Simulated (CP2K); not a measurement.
# C7H7F (4-fluorotoluene): a chain of runs

Wanted: a structure relaxation (PM6), then a structure relaxation of C7H7F (4-fluorotoluene). 

Program for the calculation: CP2K 2026.2.

2 further runs of the same task are left out: 2 set aside as unsound or not needed.

**Experimental background.**

CRC Handbook of Chemistry and Physics quotes, for the gas at 298.15 K: heat of formation -35.2 kcal/mol.

How close the calculation comes is told below.

## Step 1: The structure to begin with

C7H7F: 15 atoms, total charge 0, spin state singlet. As SMILES, `Cc1ccc(F)cc1`. The shape is that of a GFN2-xTB optimisation. The run starts from this shape.

Bond lengths: C1–C2 1.498 Å, C2–C3 1.390 Å, C3–C4 1.383 Å, C4–C5 1.382 Å, C5–F6 1.352 Å, C5–C7 1.382 Å, C2–C8 1.390 Å, C7–C8 1.383 Å, C1–H9 1.090 Å, C1–H10 1.087 Å, C1–H11 1.087 Å, C3–H12 1.080 Å, C4–H13 1.079 Å, C7–H14 1.079 Å, C8–H15 1.080 Å. Some angles: C1–C2–C3 120.6°, C1–C2–C8 120.6°, C3–C2–C8 118.8°, C2–C3–C4 121.1°, C3–C4–C5 118.7°, C4–C5–F6 119.1°, C4–C5–C7 121.7°, F6–C5–C7 119.1°, C5–C7–C8 118.7°, C2–C8–C7 121.1°.

## Step 2: A geometry optimisation at PM6 (run 1)

File qs.inp:

```
&FORCE_EVAL
 METHOD QUICKSTEP
 &DFT
  ! Quickstep
  &QS
   METHOD PM6
   EPS_DEFAULT 1.0E-10
   &SE
    &COULOMB
     CUTOFF [angstrom] 50
     RC_RANGE [angstrom] 0
    &END COULOMB
    &EXCHANGE
     CUTOFF [angstrom] 50
     RC_RANGE [angstrom] 0
    &END EXCHANGE
   &END SE
  &END QS
  &POISSON
   PERIODIC NONE
   POISSON_SOLVER ANALYTIC
  &END POISSON
  ! SCF settings
  &SCF
   SCF_GUESS ATOMIC
   EPS_SCF 1.0E-06
   MAX_SCF 150
   &DIAGONALIZATION
    ALGORITHM STANDARD
   &END DIAGONALIZATION
   &MIXING
    METHOD DIRECT_P_MIXING
    ALPHA 0.4
   &END MIXING
  &END SCF
  &PRINT
   &MOMENTS
    PERIODIC F
    REFERENCE COM
    MAX_MOMENT 1
   &END MOMENTS
   &MULLIKEN OFF
   &END MULLIKEN
   &HIRSHFELD OFF
   &END HIRSHFELD
  &END PRINT
 &END DFT
 ! structure
 &SUBSYS
  &CELL
   ABC 12.3 13.9 10.7
   PERIODIC NONE
  &END CELL
  &COORD
   UNIT bohr
   C      1.3380584    -3.8983727     0.8756046
   C      0.4508131    -1.2796847     0.2642971
   C      1.8793137     0.8123744     0.9582045
   C      1.0598151     3.2391040     0.4386054
   C     -1.2225961     3.5537623    -0.7918897
   F     -2.0391657     5.9181309    -1.3116589
   C     -2.6904220     1.5152580    -1.5070755
   C     -1.8364170    -0.8955412    -0.9691649
   H      0.6279938    -4.4663488     2.7248528
   H      3.3903009    -3.9837127     0.9299909
   H      0.6485729    -5.2488466    -0.5109819
   H      3.6604940     0.5417278     1.9179775
   H      2.1601837     4.8706935     0.9689949
   H     -4.4617379     1.8256266    -2.4667729
   H     -2.9652071    -2.5041139    -1.5210028
  &END COORD
  &TOPOLOGY
   &CENTER_COORDINATES
   &END CENTER_COORDINATES
  &END TOPOLOGY
 &END SUBSYS
&END FORCE_EVAL
! ionic moves
&MOTION
 &GEO_OPT
  OPTIMIZER BFGS
  MAX_ITER 100
  MAX_FORCE 4.5E-04
  RMS_FORCE 3.0E-04
 &END GEO_OPT
 ! extra output
 &PRINT
  &TRAJECTORY
   &EACH
    GEO_OPT 1
   &END EACH
  &END TRAJECTORY
  &FORCES ON
   &EACH
    GEO_OPT 1
   &END EACH
  &END FORCES
  &RESTART OFF
  &END RESTART
  &RESTART_HISTORY OFF
  &END RESTART_HISTORY
 &END PRINT
&END MOTION
&GLOBAL
 PROJECT qs
 RUN_TYPE GEO_OPT
 PRINT_LEVEL LOW
&END GLOBAL
```

Command:

```sh
$ OMP_NUM_THREADS=1 cp2k.psmp qs.inp > qs.out
```

Standard output:

```text
CP2K| version string:                                       CP2K version 2026.2
[...]
 GLOBAL| Method name                                                        CP2K
[...]
 GLOBAL| Run type                                                        GEO_OPT
[...]
                             - Atoms:                                         15
[...]
                             - Spherical basis functions:                     39
[...]
 Number of electrons:                                                         42
[...]
     1 P_Mix/Diag. 0.40E+00    0.0     0.83168802       -40.7903329408 -4.08E+01
[...]
  *** SCF run converged in    20 steps ***
[...]
 ENERGY| Total FORCE_EVAL ( QS ) energy [hartree]            -52.301220839751593
[...]
 OPT| Step number                                                              0
[...]
 OPT| Total energy [hartree]                                      -52.3012208398
[...]
 OPT| Step number                                                              4
[...]
 OPT| Total energy [hartree]                                      -52.3039483748
[...]
 OPT| Step number                                                              5
[...]
 OPT| Total energy [hartree]                                      -52.3039500963
[...]
 ***                    GEOMETRY OPTIMIZATION COMPLETED                      ***
[...]
    13 DIIS/Diag.  0.83E-07    0.0     0.00000053       -52.3039500963 -1.96E-12
  *** SCF run converged in    13 steps ***
  Core-core repulsion energy [eV]:                           4262.57991902901267
  Core Hamiltonian energy [eV]:                             -2302.49819277740926
  Two-electron integral energy [eV]:                        -6766.68917907118703
  Electronic energy [eV]:                                   -5685.84278231300323
  Total energy [eV]:                                        -1423.26286328399033
  Atomic reference energy [eV]:                              1421.80543082905547
  Heat of formation [kcal/mol]:                               -33.60919350163567
[...]
 SE_DIPOLE| Moment [Debye]         -0.71841784       2.15527307      -0.52385127
 SE_DIPOLE| Derivative [a.u.]       0.00000000       0.00000000       0.00000000
 ENERGY| Total FORCE_EVAL ( QS ) energy [hartree]            -52.303950096278186
[...]
```

Run time: 0.36 s. Hardware: 1 thread of Arm Neoverse V2, shared host.

Steps, from the record of the run:

| step | energy from the first frame kept (eV) | largest force (eV/Å) |
| --- | --- | --- |
| 1 | 0.0000 | 0.4161 |
| 2 | -0.0030 | 0.1274 |
| 3 | -0.0034 | 0.1095 |
| 4 | -0.0038 | 0.0331 |
| 5 | -0.0039 | 0.0155 |
| 6 | -0.0039 | 0.0155 |

After the run. Bond lengths: C1–C2 1.494 Å, C2–C3 1.405 Å, C3–C4 1.396 Å, C4–C5 1.398 Å, C5–F6 1.336 Å, C5–C7 1.398 Å, C2–C8 1.405 Å, C7–C8 1.396 Å, C1–H9 1.100 Å, C1–H10 1.098 Å, C1–H11 1.098 Å, C3–H12 1.089 Å, C4–H13 1.088 Å, C7–H14 1.089 Å, C8–H15 1.089 Å. Some angles: C1–C2–C3 120.1°, C1–C2–C8 120.1°, C3–C2–C8 119.7°, C2–C3–C4 120.7°, C3–C4–C5 117.9°, C4–C5–F6 118.5°, C4–C5–C7 123.0°, F6–C5–C7 118.5°, C5–C7–C8 117.9°, C2–C8–C7 120.7°.

## Step 3: A structure relaxation at PM6 (run 2)

File qs.inp:

```
&GLOBAL
 PROJECT_NAME qs
 RUN_TYPE GEO_OPT
 PRINT_LEVEL LOW
&END

&FORCE_EVAL
 METHOD QUICKSTEP
 &DFT
  &QS
   METHOD PM6
   EPS_DEFAULT 1.0E-10
   &SE
    &COULOMB
     CUTOFF [angstrom] 50
     RC_RANGE [angstrom] 0
    &END
    &EXCHANGE
     CUTOFF [angstrom] 50
     RC_RANGE [angstrom] 0
    &END
   &END
  &END
  &POISSON
   PERIODIC NONE
   POISSON_SOLVER ANALYTIC
  &END
  &SCF
   SCF_GUESS ATOMIC
   EPS_SCF 1.0E-06
   MAX_SCF 150
   &DIAGONALIZATION
    ALGORITHM STANDARD
   &END
   &MIXING
    METHOD DIRECT_P_MIXING
    ALPHA 0.4
   &END
  &END
  &PRINT
   &MOMENTS
    PERIODIC F
    REFERENCE COM
    MAX_MOMENT 1
   &END
   &MULLIKEN OFF
   &END
   &HIRSHFELD OFF
   &END
  &END
 &END
 &SUBSYS
  &CELL
   ABC 12.3 13.9 10.7
   PERIODIC NONE
  &END
  &COORD
   UNIT bohr
   C      1.3380584    -3.8983727     0.8756046
   C      0.4508131    -1.2796847     0.2642971
   C      1.8793137     0.8123744     0.9582045
   C      1.0598151     3.2391040     0.4386054
   C     -1.2225961     3.5537623    -0.7918897
   F     -2.0391657     5.9181309    -1.3116589
   C     -2.6904220     1.5152580    -1.5070755
   C     -1.8364170    -0.8955412    -0.9691649
   H      3.3978655    -3.9536189     0.9010989
   H      0.6843662    -5.2423799    -0.5344561
   H      0.6645713    -4.4879994     2.7250777
   H      3.6604940     0.5417278     1.9179775
   H      2.1601837     4.8706935     0.9689949
   H     -4.4617379     1.8256266    -2.4667729
   H     -2.9652071    -2.5041139    -1.5210028
  &END
  &TOPOLOGY
   &CENTER_COORDINATES
   &END
  &END
 &END
&END

&MOTION
 &GEO_OPT
  OPTIMIZER BFGS
  MAX_ITER 100
  MAX_FORCE 4.5E-04
  RMS_FORCE 3.0E-04
 &END
 &PRINT
  &TRAJECTORY
   &EACH
    GEO_OPT 1
   &END
  &END
  &FORCES ON
   &EACH
    GEO_OPT 1
   &END
  &END
  &RESTART OFF
  &END
  &RESTART_HISTORY OFF
  &END
 &END
&END
```

Command:

```sh
$ OMP_NUM_THREADS=1 cp2k.psmp -i qs.inp -o qs.out
```

Standard output:

```text
CP2K| version string:                                       CP2K version 2026.2
[...]
 GLOBAL| Method name                                                        CP2K
[...]
 GLOBAL| Run type                                                        GEO_OPT
[...]
                             - Atoms:                                         15
[...]
                             - Spherical basis functions:                     39
[...]
 Number of electrons:                                                         42
[...]
     1 P_Mix/Diag. 0.40E+00    0.0     0.83492293       -40.7903137962 -4.08E+01
[...]
  *** SCF run converged in    20 steps ***
[...]
 ENERGY| Total FORCE_EVAL ( QS ) energy [hartree]            -52.301151197460470
[...]
 OPT| Step number                                                              0
[...]
 OPT| Total energy [hartree]                                      -52.3011511975
[...]
 OPT| Step number                                                              5
[...]
 OPT| Total energy [hartree]                                      -52.3039486138
[...]
 OPT| Step number                                                              6
[...]
 OPT| Total energy [hartree]                                      -52.3039495455
[...]
 ***                    GEOMETRY OPTIMIZATION COMPLETED                      ***
[...]
    12 DIIS/Diag.  0.17E-06    0.0     0.00000049       -52.3039495455 -5.85E-12
  *** SCF run converged in    12 steps ***
  Core-core repulsion energy [eV]:                           4262.41091922884789
  Core Hamiltonian energy [eV]:                             -2302.47941872915999
  Two-electron integral energy [eV]:                        -6766.38869759224872
  Electronic energy [eV]:                                   -5685.67376752528435
  Total energy [eV]:                                        -1423.26284829643623
  Atomic reference energy [eV]:                              1421.80543082905547
  Heat of formation [kcal/mol]:                               -33.60884788040029
[...]
 SE_DIPOLE| Moment [Debye]         -0.72447663       2.15298170      -0.52048986
 SE_DIPOLE| Derivative [a.u.]       0.00000000       0.00000000       0.00000000
 ENERGY| Total FORCE_EVAL ( QS ) energy [hartree]            -52.303949545495684
[...]
```

It took 0.38 s on 1 thread of Arm Neoverse V2, shared host.

Step by step:

```csv
step,energy from the first frame kept (eV),largest force (eV/Å)
1,0.0000,0.4170
2,-0.0020,0.2358
3,-0.0048,0.0710
4,-0.0050,0.0496
5,-0.0052,0.0137
6,-0.0052,0.0108
7,-0.0052,0.0108
```

After the run. Bond lengths: C1–C2 1.494 Å, C2–C3 1.406 Å, C3–C4 1.396 Å, C4–C5 1.398 Å, C5–F6 1.336 Å, C5–C7 1.398 Å, C2–C8 1.405 Å, C7–C8 1.397 Å, C1–H9 1.099 Å, C1–H10 1.098 Å, C1–H11 1.100 Å, C3–H12 1.089 Å, C4–H13 1.089 Å, C7–H14 1.089 Å, C8–H15 1.089 Å. Some angles: C1–C2–C3 120.0°, C1–C2–C8 120.2°, C3–C2–C8 119.7°, C2–C3–C4 120.7°, C3–C4–C5 118.0°, C4–C5–F6 118.5°, C4–C5–C7 123.0°, F6–C5–C7 118.5°, C5–C7–C8 118.0°, C2–C8–C7 120.7°.

## Step 4: What came out

```
                           quantity           value
run 1, PM6: total energy at the end    -52.30395 Eh
          run 1, PM6: dipole moment          2.33 D
      run 1, PM6: heat of formation  -33.6 kcal/mol
run 2, PM6: total energy at the end    -52.30395 Eh
```

In words: The optimisation (run 1, PM6) took 5 steps. The optimisation (run 2, PM6) took 6 steps. The measured heat of formation at 298 K is -35.2 kcal/mol (CRC Handbook of Chemistry and Physics); the method is off by +1.6 kcal/mol.
